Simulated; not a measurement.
# LaSiPt: elastic constants, part 2 of 2

This session takes LaSiPt and sets out to relax to small forces and stress and compute the elastic constants.

DFT PBEsol, scalar-relativistic, plane waves, PAW.

## Step 3: Elastic constants, atoms relaxed

Contents of input.yaml:

```yaml
crystal:
  lattice:
    - [-2.1193956952, 2.1193956952, 7.2157272813]
    - [2.1193956952, -2.1193956952, 7.2157272813]
    - [2.1193956952, 2.1193956952, -7.2157272813]
  atoms:
    - { symbol: La, position: [0.3301447631, 0.3301447631, 0.0] }
    - { symbol: La, position: [0.0801447631, 0.5801447631, 0.5] }
    - { symbol: Si, position: [0.7492938832, 0.7492938832, 0.0] }
    - { symbol: Si, position: [0.4992938832, 0.9992938832, 0.5] }
    - { symbol: Pt, position: [0.9175603536, 0.9175603536, 0.0] }
    - { symbol: Pt, position: [0.6675603536, 0.1675603536, 0.5] }
basis:
  ecutwfc: 420
kpoints:
  mp_grid: { grid: [12, 12, 12] }
hamiltonian:
  xc: pbesol
scf:
  occupations: { method: fermi_dirac, width: 0.15 }
output:
  forces: true
  stress: true
  eigenvalues: true
elastic:
  mode: relaxed_ion
  amplitude: 0.005
  stencil: two_point
```

Started as:

```bash
dft run input.yaml --threads 4 --pin off --max-ram 10240MiB --backend cpu --events-out ev --progress --plain --runs-dir out
```

The log of the run:

```text
Warning: RAYON_NUM_THREADS=4 ignored (pool sized by the plan → 4); use --threads N
band count auto-derived: 44 (N_el = 66.0; filled up to band 33; 40 by the electrons, moments and atoms)
Engine: dft, aarch64-unknown-linux-gnu
Pseudopotentials: kind: paw
Pseudopotential: La, paw, valence charge 11, recommended cutoff 420 eV (normal), La.paw
Pseudopotential: Si, paw, valence charge 4, recommended cutoff 420 eV (normal), Si.paw
Pseudopotential: Pt, paw, valence charge 18, recommended cutoff 420 eV (normal), Pt.paw
Functional definition: PBEsol
  exchange = pbesol_x
  correlation = pbesol_c
Crystal: 6 atoms, lattice volume = 129.648 Å³
Basis set: ecut = 420 eV, 2505 PW (Γ), exchange–correlation on 108×108×108 points (8 copies of the dense FFT grid, shifted against one another)
Bands: 44, of which v1, the nominal top of the filled ones, is band 33 counted from 1 (32 counted from 0)
Symmetry: 8 space group operations
Space group: I41md (ITA 109), of the structure as read, at distance tolerance 5.1e-5 Å
k-points: 163 of 1728 (time reversal used)
Non-local potential: La, projectors of the file, l = 0: 3, l = 1: 2, l = 2: 2, l = 3: 3
Non-local potential: Si, projectors of the file, l = 0: 2, l = 1: 2, l = 2: 2
Non-local potential: Pt, projectors of the file, l = 0: 3, l = 1: 2, l = 2: 2, l = 3: 1
PAW form: soft (Blöchl's): semilocal exchange-correlation on the pseudo side does not see the compensation charge
PAW frozen core: La, regenerated for the run's functional, and the local potential with it (the file was generated under x = pbe(κ = 0.804, μ = 0.2195149727645171), c = pbe(β = 0.06672455060314922))
PAW frozen core: Si, regenerated for the run's functional, and the local potential with it (the file was generated under x = pbe(κ = 0.804, μ = 0.2195149727645171), c = pbe(β = 0.06672455060314922))
PAW frozen core: Pt, regenerated for the run's functional, and the local potential with it (the file was generated under x = pbe(κ = 0.804, μ = 0.2195149727645171), c = pbe(β = 0.06672455060314922))
PAW one-centre angular grid: La, 590 points (default); XC on 64 Gauss nodes
PAW one-centre angular grid: Si, 110 points (default); XC on 64 Gauss nodes
PAW one-centre angular grid: Pt, 590 points (default); XC on 64 Gauss nodes
Initial density: superposition of atomic densities (neutral atoms: chi_scale 0, normalization atom), corrected by the library's trained network
Initial wavefunctions: pseudopotential atomic-orbital guess
Functional: x = pbesol(κ = 0.804, μ = 0.12345679012345678), c = pbesol(β = 0.046)
SCF iter   1: F=—  HF=-38340.217930 eV  |F-HF|=—  |Δ(HF+E_count)|=         —  Δρ=3.26e-3  dr2=1.17e-2  ethr=1.77e-3  ⟨swp⟩=5.6  Hψ=27015  notcnv=0
preconditioner: auto → Kerker (q_TF=auto, 2.438 Å⁻¹)  [metal: Δε(μ)=0.014 eV  Ē_g=8.821 eV  σ=0.150 eV  W_gap=0.02  n_scr=32 (ndim 8)  ℏωp=22.1 eV  f_vac=0.000  D(μ)=4.06/eV (n_scr^D=32)]
SCF iter   2: F=—  HF=-38340.216770 eV  |F-HF|=—  |Δ(HF+E_count)|=   1.16e-3  Δρ=1.87e-3  dr2=3.73e-3  ethr=1.77e-5  ⟨swp⟩=2.5  Hψ=13804  notcnv=0
SCF iter   3: F=—  HF=-38340.216497 eV  |F-HF|=—  |Δ(HF+E_count)|=   2.73e-4  Δρ=3.65e-4  dr2=2.59e-4  ethr=5.65e-6  ⟨swp⟩=2.0  Hψ=10295  notcnv=0
SCF iter   4: F=—  HF=-38340.216464 eV  |F-HF|=—  |Δ(HF+E_count)|=   3.28e-5  Δρ=1.36e-4  dr2=2.54e-5  ethr=3.92e-7  ⟨swp⟩=2.0  Hψ=12333  notcnv=0
SCF iter   5: F=—  HF=-38340.216456 eV  |F-HF|=—  |Δ(HF+E_count)|=   7.94e-6  Δρ=5.75e-5  dr2=7.94e-6  ethr=3.85e-8  ⟨swp⟩=2.1  Hψ=10291  notcnv=0
SCF iter   6: F=—  HF=-38340.216456 eV  |F-HF|=—  |Δ(HF+E_count)|=   5.75e-7  Δρ=1.16e-5  dr2=2.50e-7  ethr=1.20e-8  ⟨swp⟩=2.0  Hψ=9885  notcnv=0
SCF iter   7: F=—  HF=-38340.216401 eV  |F-HF|=—  |Δ(HF+E_count)|=   5.49e-5  Δρ=2.38e-6  dr2=8.69e-9  ethr=3.79e-10  ⟨swp⟩=2.1  Hψ=12821  notcnv=0
SCF iter   8: F=—  HF=-38340.216401 eV  |F-HF|=—  |Δ(HF+E_count)|=  5.75e-10  Δρ=5.24e-7  dr2=3.47e-10  ethr=1.32e-11  ⟨swp⟩=2.5  Hψ=13060  notcnv=0
SCF iter   9: F=—  HF=-38340.216401 eV  |F-HF|=—  |Δ(HF+E_count)|=  4.37e-11  Δρ=1.15e-7  dr2=2.08e-11  ethr=5.25e-13 (applied; sched 1.00e-12)  ⟨swp⟩=2.1  Hψ=11449  notcnv=0
SCF iter  10: F=—  HF=-38340.216401 eV  |F-HF|=—  |Δ(HF+E_count)|=  1.46e-11  Δρ=2.72e-8  dr2=1.01e-12  ethr=3.16e-14 (applied; sched 1.00e-12)  ⟨swp⟩=2.5  Hψ=13070  notcnv=0
SCF iter  11: F=-38340.216401 eV  HF=-38340.216401 eV  |F-HF|=7.28e-12  |Δ(HF+E_count)|=    0.00e0  Δρ=5.55e-9  dr2=5.12e-14  ethr=1.00e-12  ⟨swp⟩=7.6  Hψ=29541  notcnv=0
SCF 1 converged in 11 iterations: F = -38340.216401 eV  dr2 = 5.12e-14
relax step   1: F+E_penalty+E_count = -38340.21640088 eV  Δ(F+E_penalty+E_count) = +0.000e0 eV  max|allowed force component| = 8.676e-4 eV/Å  Δτ_max = 0.0000 Å  (11 SCF iters, accepted)
[... from here on, the SCF cycles and remarks between the steps are left out ...]
relax step   2: F+E_penalty+E_count = -38340.21640095 eV  Δ(F+E_penalty+E_count) = -7.130e-8 eV  max|allowed force component| = 3.558e-4 eV/Å  Δτ_max = 0.0000 Å  (9 SCF iters, accepted)
relax step   3: F+E_penalty+E_count = -38340.21640096 eV  Δ(F+E_penalty+E_count) = -1.404e-8 eV  max|allowed force component| = 3.005e-5 eV/Å  Δτ_max = 0.0000 Å  (7 SCF iters, accepted)
relax step   1: F+E_penalty+E_count = -38340.21469686 eV  Δ(F+E_penalty+E_count) = +0.000e0 eV  max|allowed force component| = 3.821e-2 eV/Å  Δτ_max = 0.0000 Å  (13 SCF iters, accepted)
relax step   2: F+E_penalty+E_count = -38340.21476978 eV  Δ(F+E_penalty+E_count) = -7.292e-5 eV  max|allowed force component| = 1.198e-2 eV/Å  Δτ_max = 0.0036 Å  (10 SCF iters, accepted)
relax step   3: F+E_penalty+E_count = -38340.21478762 eV  Δ(F+E_penalty+E_count) = -1.785e-5 eV  max|allowed force component| = 3.672e-3 eV/Å  Δτ_max = 0.0020 Å  (11 SCF iters, accepted)
relax step   4: F+E_penalty+E_count = -38340.21478901 eV  Δ(F+E_penalty+E_count) = -1.380e-6 eV  max|allowed force component| = 2.406e-4 eV/Å  Δτ_max = 0.0004 Å  (9 SCF iters, accepted)
relax step   5: F+E_penalty+E_count = -38340.21478901 eV  Δ(F+E_penalty+E_count) = -4.475e-9 eV  max|allowed force component| = 1.009e-4 eV/Å  Δτ_max = 0.0000 Å  (7 SCF iters, accepted)
relax step   6: F+E_penalty+E_count = -38340.21478901 eV  Δ(F+E_penalty+E_count) = -1.412e-9 eV  max|allowed force component| = 2.341e-5 eV/Å  Δτ_max = 0.0000 Å  (6 SCF iters, accepted)
relax step   1: F+E_penalty+E_count = -38340.21473175 eV  Δ(F+E_penalty+E_count) = +0.000e0 eV  max|allowed force component| = 3.601e-2 eV/Å  Δτ_max = 0.0000 Å  (13 SCF iters, accepted)
relax step   2: F+E_penalty+E_count = -38340.21481542 eV  Δ(F+E_penalty+E_count) = -8.366e-5 eV  max|allowed force component| = 1.742e-3 eV/Å  Δτ_max = 0.0033 Å  (11 SCF iters, accepted)
relax step   3: F+E_penalty+E_count = -38340.21481560 eV  Δ(F+E_penalty+E_count) = -1.813e-7 eV  max|allowed force component| = 3.726e-5 eV/Å  Δτ_max = 0.0002 Å  (8 SCF iters, accepted)
relax step   1: F+E_penalty+E_count = -38340.21426015 eV  Δ(F+E_penalty+E_count) = +0.000e0 eV  max|allowed force component| = 3.975e-2 eV/Å  Δτ_max = 0.0000 Å  (11 SCF iters, accepted)
relax step   2: F+E_penalty+E_count = -38340.21442925 eV  Δ(F+E_penalty+E_count) = -1.691e-4 eV  max|allowed force component| = 1.691e-3 eV/Å  Δτ_max = 0.0028 Å  (9 SCF iters, accepted)
relax step   3: F+E_penalty+E_count = -38340.21442959 eV  Δ(F+E_penalty+E_count) = -3.357e-7 eV  max|allowed force component| = 4.111e-5 eV/Å  Δτ_max = 0.0001 Å  (7 SCF iters, accepted)
relax step   1: F+E_penalty+E_count = -38340.21427962 eV  Δ(F+E_penalty+E_count) = +0.000e0 eV  max|allowed force component| = 3.628e-2 eV/Å  Δτ_max = 0.0000 Å  (12 SCF iters, accepted)
relax step   2: F+E_penalty+E_count = -38340.21443226 eV  Δ(F+E_penalty+E_count) = -1.526e-4 eV  max|allowed force component| = 2.745e-3 eV/Å  Δτ_max = 0.0026 Å  (9 SCF iters, accepted)
relax step   3: F+E_penalty+E_count = -38340.21443309 eV  Δ(F+E_penalty+E_count) = -8.330e-7 eV  max|allowed force component| = 8.211e-5 eV/Å  Δτ_max = 0.0002 Å  (8 SCF iters, accepted)
relax step   4: F+E_penalty+E_count = -38340.21443309 eV  Δ(F+E_penalty+E_count) = -1.433e-9 eV  max|allowed force component| = 5.163e-6 eV/Å  Δτ_max = 0.0000 Å  (6 SCF iters, accepted)
relax step   1: F+E_penalty+E_count = -38340.21596340 eV  Δ(F+E_penalty+E_count) = +0.000e0 eV  max|allowed force component| = 3.702e-2 eV/Å  Δτ_max = 0.0000 Å  (13 SCF iters, accepted)
relax step   2: F+E_penalty+E_count = -38340.21604554 eV  Δ(F+E_penalty+E_count) = -8.214e-5 eV  max|allowed force component| = 5.193e-3 eV/Å  Δτ_max = 0.0029 Å  (10 SCF iters, accepted)
relax step   3: F+E_penalty+E_count = -38340.21604723 eV  Δ(F+E_penalty+E_count) = -1.689e-6 eV  max|allowed force component| = 1.081e-3 eV/Å  Δτ_max = 0.0006 Å  (9 SCF iters, accepted)
relax step   4: F+E_penalty+E_count = -38340.21604748 eV  Δ(F+E_penalty+E_count) = -2.581e-7 eV  max|allowed force component| = 2.128e-4 eV/Å  Δτ_max = 0.0002 Å  (9 SCF iters, accepted)
relax step   5: F+E_penalty+E_count = -38340.21604750 eV  Δ(F+E_penalty+E_count) = -1.713e-8 eV  max|allowed force component| = 1.074e-5 eV/Å  Δτ_max = 0.0001 Å  (8 SCF iters, accepted)
relax step   1: F+E_penalty+E_count = -38340.21596340 eV  Δ(F+E_penalty+E_count) = +0.000e0 eV  max|allowed force component| = 3.702e-2 eV/Å  Δτ_max = 0.0000 Å  (12 SCF iters, accepted)
relax step   2: F+E_penalty+E_count = -38340.21604607 eV  Δ(F+E_penalty+E_count) = -8.267e-5 eV  max|allowed force component| = 2.177e-3 eV/Å  Δτ_max = 0.0033 Å  (10 SCF iters, accepted)
relax step   3: F+E_penalty+E_count = -38340.21604705 eV  Δ(F+E_penalty+E_count) = -9.701e-7 eV  max|allowed force component| = 1.733e-3 eV/Å  Δτ_max = 0.0006 Å  (10 SCF iters, accepted)
relax step   4: F+E_penalty+E_count = -38340.21604750 eV  Δ(F+E_penalty+E_count) = -4.549e-7 eV  max|allowed force component| = 7.487e-5 eV/Å  Δτ_max = 0.0002 Å  (9 SCF iters, accepted)
relax step   5: F+E_penalty+E_count = -38340.21604750 eV  Δ(F+E_penalty+E_count) = -1.979e-9 eV  max|allowed force component| = 3.249e-5 eV/Å  Δτ_max = 0.0000 Å  (7 SCF iters, accepted)
relax step   1: F+E_penalty+E_count = -38340.21599841 eV  Δ(F+E_penalty+E_count) = +0.000e0 eV  max|allowed force component| = 3.584e-4 eV/Å  Δτ_max = 0.0000 Å  (10 SCF iters, accepted)
relax step   2: F+E_penalty+E_count = -38340.21599843 eV  Δ(F+E_penalty+E_count) = -2.137e-8 eV  max|allowed force component| = 4.165e-5 eV/Å  Δτ_max = 0.0000 Å  (7 SCF iters, accepted)
relax step   1: F+E_penalty+E_count = -38340.21599841 eV  Δ(F+E_penalty+E_count) = +0.000e0 eV  max|allowed force component| = 3.584e-4 eV/Å  Δτ_max = 0.0000 Å  (10 SCF iters, accepted)
relax step   2: F+E_penalty+E_count = -38340.21599843 eV  Δ(F+E_penalty+E_count) = -1.818e-8 eV  max|allowed force component| = 1.264e-4 eV/Å  Δτ_max = 0.0001 Å  (7 SCF iters, accepted)
relax step   3: F+E_penalty+E_count = -38340.21599843 eV  Δ(F+E_penalty+E_count) = -3.558e-9 eV  max|allowed force component| = 3.601e-5 eV/Å  Δτ_max = 0.0000 Å  (6 SCF iters, accepted)
iter 1 solved again at ethr=1.00e-12 eV; its pass at ethr=3.10e-3 eV (dr2=3.12e-11 eV) is discarded
SCF iter   1: F=—  HF=-38340.216004 eV  |F-HF|=—  |Δ(HF+E_count)|=         —  Δρ=3.06e-7  dr2=4.24e-11  ethr=1.00e-12  ⟨swp⟩=2.5  Hψ=62861  notcnv=2
SCF iter   2: F=—  HF=-38340.215998 eV  |F-HF|=—  |Δ(HF+E_count)|=   5.73e-6  Δρ=1.38e-7  dr2=8.86e-12  ethr=6.43e-14 (applied; sched 1.00e-12)  ⟨swp⟩=3.1  Hψ=27885  notcnv=0
SCF iter   3: F=—  HF=-38340.215998 eV  |F-HF|=—  |Δ(HF+E_count)|=  7.28e-12  Δρ=9.40e-8  dr2=3.73e-12  ethr=1.34e-14 (applied; sched 1.00e-12)  ⟨swp⟩=2.0  Hψ=12874  notcnv=0
SCF iter   4: F=—  HF=-38340.215998 eV  |F-HF|=—  |Δ(HF+E_count)|=  7.28e-12  Δρ=6.57e-8  dr2=1.85e-12  ethr=5.65e-15 (applied; sched 1.00e-12)  ⟨swp⟩=1.0  Hψ=12320  notcnv=0
SCF iter   5: F=—  HF=-38340.215998 eV  |F-HF|=—  |Δ(HF+E_count)|=  7.28e-12  Δρ=3.26e-8  dr2=4.77e-13  ethr=2.81e-15 (applied; sched 1.00e-12)  ⟨swp⟩=1.0  Hψ=12347  notcnv=0
SCF iter   6: F=—  HF=-38340.215998 eV  |F-HF|=—  |Δ(HF+E_count)|=  7.28e-12  Δρ=2.00e-8  dr2=1.82e-13  ethr=7.23e-16 (applied; sched 1.00e-12)  ⟨swp⟩=1.0  Hψ=12352  notcnv=0
SCF iter   7: F=-38340.215998 eV  HF=-38340.215998 eV  |F-HF|=7.28e-12  |Δ(HF+E_count)|=    0.00e0  Δρ=1.07e-8  dr2=5.04e-14  ethr=1.00e-12  ⟨swp⟩=4.0  Hψ=34548  notcnv=0
SCF 43 converged in 7 iterations: F = -38340.215998 eV  dr2 = 5.04e-14
SCF converged after 10 iterations
Free energy (F): -38340.216401 eV
Harris-Foulkes:  -38340.216401 eV  (|F-HF|=1.46e-11)
Internal energy: -38339.916738 eV  (E = F + TS)
E sigma→0 (E₀):  -38340.066570 eV
Entropy (-TS):   -0.299663 eV (-49.944 meV/atom)
Fermi energy:    13.681534 eV
--- Per-component energies (eV) ---
  E_band       = -573.414065
  E_kinetic    = 1747.627961
  E_local      = -5564.473418  (includes V_loc(G=0)·N_el)
  E_nonlocal   = 649.191770
  E_hartree    = 2156.548851
  E_xc         = -911.146706
  E_vxc        = -998.662095  (∫ρ·V_xc dr)
  E_paw        = -30288.966978  (= ΣΔE_a)
  E_vpaw       = -720.196382  (= ΣTr[D̂ρ^β])
  E_aug_tail   = 0.000397  (compensation charges beyond the density's cutoff)
  E_ewald      = -6129.674718
  E_core_change = 0.976103  (= ΣΔE_core)
  E_smearing   = -0.299663  (= −TS)
  E_closure    = 0.000000  (closes the sum)
  Σ components = -38340.216401   (vs F -38340.216401, Δ=0.00e0)
--- Forces (eV/Å), atoms counted from 1 ---
  atom   1  La    -0.00000000     0.00000000     0.00003006
  atom   2  La    -0.00000000     0.00000000     0.00003006
  atom   3  Si    -0.00000000     0.00000000    -0.00000361
  atom   4  Si     0.00000000     0.00000000    -0.00000361
  atom   5  Pt     0.00000000    -0.00000000    -0.00002645
  atom   6  Pt    -0.00000000     0.00000000    -0.00002645
  max |Σ_I F_I| component: 1.62e-9 eV/Å
--- Stress (GPa, compression-positive) ---
        0.000579       0.000000       0.000000
        0.000000       0.000579      -0.000000
        0.000000      -0.000000      -0.003662
  P = ⅓ Tr σ = -0.0008 GPa (-0.008 kbar)
--- Band table (eV; the first three rows and the last of 163) ---
  k-point 0: bands = ["-84.9674", "-84.9674", "-39.2190", "-39.2168", "-39.2111", "-39.2111", "-39.0410", "-39.0410", "-18.5491", "-18.5064", "-2.6968", "-2.2235", "-2.2235", "-2.1776", "-2.1776", "-2.1359", "4.1334", "5.8503", "8.3902", "8.5793", "9.2047", "9.2047", "9.6999", "9.8174", "10.0859", "10.1590", "10.1590", "10.3628", "10.8053", "13.2450", "13.2450", "13.8869", "14.0578", "14.0578", "14.3200", "14.4117", "15.8871", "15.8871", "15.9701", "16.0381", "16.0675", "16.1219", "16.1674", "16.1674"]
[... 3 lines left out ...]
--- Elastic constants: 4 strain directions × 2 members + reference (group order 8) ---
  dense FFT box of the reference and of every strained cell: 54×54×54
  strains applied: 11, 33, 23, 12; error gains: componentwise 1.00 (the most a stress slope's error grows in a printed constant), spectral 1.41 (1 for all six strains in a standard setting)
  reference relaxed by the batch: 3 steps; max|allowed force component| 8.68e-4 eV/Å at the deck's positions, 3.00e-5 at the last accepted step, 3.01e-5 by the solve of record
  largest displacement 5.2e-5 Å; the constants are those of the deck's cell at these positions:
  atoms:
    - { symbol: La, position: [0.3301448549009329, 0.3301448549009329, -1.0791009032147828e-34] }
    - { symbol: La, position: [0.08014485490093298, 0.5801448549009329, 0.5] }
    - { symbol: Si, position: [0.7492902662411245, 0.7492902662411245, 6.389413242719109e-34] }
    - { symbol: Si, position: [0.4992902662411245, 0.9992902662411247, 0.5000000000000001] }
    - { symbol: Pt, position: [0.9175638787579423, 0.9175638787579423, -3.805250553441602e-34] }
    - { symbol: Pt, position: [0.6675638787579425, 0.16756387875794249, 0.5] }
  C = ∂σ_k/∂η_j (tension-positive GPa; Voigt order 11 22 33 23 13 12):
       158.106     84.157     97.617      0.000      0.000      0.000
        84.157    158.106     97.617     -0.000      0.000      0.000
        97.609     97.609    194.437      0.000      0.000      0.000
         0.000      0.000      0.000     34.753      0.000      0.000
         0.000      0.000      0.000      0.000     34.753     -0.000
         0.000      0.000     -0.000      0.000      0.000     39.763
  reference stress σ⁰ (GPa):     -0.001     -0.001      0.004      0.000     -0.000     -0.000
  C* (energy form; C + prestress term) asymmetry max|C*_kj − C*_jk| = 3.955e-3 GPa — a small one proves nothing (zero by symmetry where the batch's group is 432, −43m or m−3m); a large one is finite-difference/SCF noise where every solve meets its electron count
  moduli (Voigt/Reuss/Hill, GPa): K = 118.82/116.54/117.68   G = 37.27/36.99/37.13   E = 100.79   ν = 0.357
  mechanically stable: yes (min eigenvalue of sym C = 34.75 GPa)
  the stresses are not corrected for the forces that the relaxations left standing (`elastic.f_tol`)
  strain η (Voigt 11):  stress-route row diagonal C_11 = 158.11 GPa, energy-path curvature d²(F+E_count+ΔE)/dδ²/Ω₀ = 158.11 GPa
         δ    σ_11 (GPa)             F (eV)   n_scf  n_hpsi   n_pw
    -5.000e-3      -0.7995      -38340.2147890       7  181336   2539   relax 6 steps, max|allowed force component| 2.34e-5 eV/Å
     5.000e-3       0.7816      -38340.2148156       6  175310   2575   relax 3 steps, max|allowed force component| 3.73e-5 eV/Å
  strain η (Voigt 33):  stress-route row diagonal C_33 = 194.44 GPa, energy-path curvature d²(F+E_count+ΔE)/dδ²/Ω₀ = 194.44 GPa
         δ    σ_33 (GPa)             F (eV)   n_scf  n_hpsi   n_pw
    -5.000e-3      -0.9815      -38340.2144296       6  103890   2540   relax 3 steps, max|allowed force component| 4.11e-5 eV/Å
     5.000e-3       0.9628      -38340.2144331       8  111643   2562   relax 4 steps, max|allowed force component| 5.16e-6 eV/Å
  strain η (Voigt 23):  stress-route row diagonal C_44 = 34.75 GPa, energy-path curvature d²(F+E_count+ΔE)/dδ²/Ω₀ = 34.75 GPa
         δ    σ_23 (GPa)             F (eV)   n_scf  n_hpsi   n_pw
    -5.000e-3      -0.1738      -38340.2160475       8  327234   2553   relax 5 steps, max|allowed force component| 1.07e-5 eV/Å
     5.000e-3       0.1738      -38340.2160475       7  311526   2553   relax 5 steps, max|allowed force component| 3.25e-5 eV/Å
  strain η (Voigt 12):  stress-route row diagonal C_66 = 39.76 GPa, energy-path curvature d²(F+E_count+ΔE)/dδ²/Ω₀ = 39.76 GPa
         δ    σ_12 (GPa)             F (eV)   n_scf  n_hpsi   n_pw
    -5.000e-3      -0.1988      -38340.2159984       8  192303   2557   relax 2 steps, max|allowed force component| 4.16e-5 eV/Å
     5.000e-3       0.1988      -38340.2159984       7  180373   2557   relax 3 steps, max|allowed force component| 3.60e-5 eV/Å
```

It took 41 min on 4 threads of Arm Neoverse V1, shared host; peak memory 2.5 GiB.

What follows for a polycrystal (Hill averages; density 9.275 g/cm³):

| quantity | value |
| --- | --- |
| bulk modulus B | 117.7 GPa |
| shear modulus G | 37.1 GPa |
| B/G | 3.17 |
| universal anisotropy index | 0.06 |
| sound speeds v_l, v_t | 4246, 2001 m/s |
| Debye temperature Θ | 241 K |

Young's modulus by Cartesian direction:

```csv
direction,E (GPa)
"(1, 0, 0)",98
"(0, 1, 0)",98
"(0, 0, 1)",116
"(1, 1, 0)",103
"(1, 0, 1)",98
"(0, 1, 1)",98
"(1, 1, 1)",99
```

## Step 4: Summary of results

What follows sums up all 2 parts.

```
                    quantity             value
 C11, C12, C44 (relaxed-ion)   158, 84, 35 GPa
 C33, C13, C66 (relaxed-ion)   194, 98, 40 GPa
B, G, E (Hill) (relaxed-ion)  118, 37, 101 GPa
 Poisson ratio (relaxed-ion)              0.36
           Debye temperature             241 K
```

**Reading.** The tensor is positive definite (least eigenvalue 35 GPa), so the crystal resists every homogeneous strain. By Pugh's rule of thumb B/G = 3.17 (over 1.75) points to a ductile solid; Young's modulus ranges from about 96 to 116 GPa with direction. Against the measured Debye temperature of LaSiPt, 250 K (ceramic; quoted in “Enhancement of density of states and suppression of superconductivity in site-disordered topological metal LaPtSi”, 2023, arxiv:2305.12721), the calculated 241 K is off by -3.7 %. Spin-orbit coupling is left out for La, Pt. A measured lattice constant a of LaSiPt is 4.2494 Å (powder; quoted in “Enhancement of density of states and suppression of superconductivity in site-disordered topological metal LaPtSi”, 2023, arxiv:2305.12721); the calculated 4.239 Å misses it by -0.2 %. That is the cell relaxed with PBEsol. Against the measured lattice constant c of LaSiPt, 14.5338 Å (powder; quoted in “Enhancement of density of states and suppression of superconductivity in site-disordered topological metal LaPtSi”, 2023, arxiv:2305.12721), the calculated 14.431 Å is off by -0.7 %. The calculation is for a static lattice.
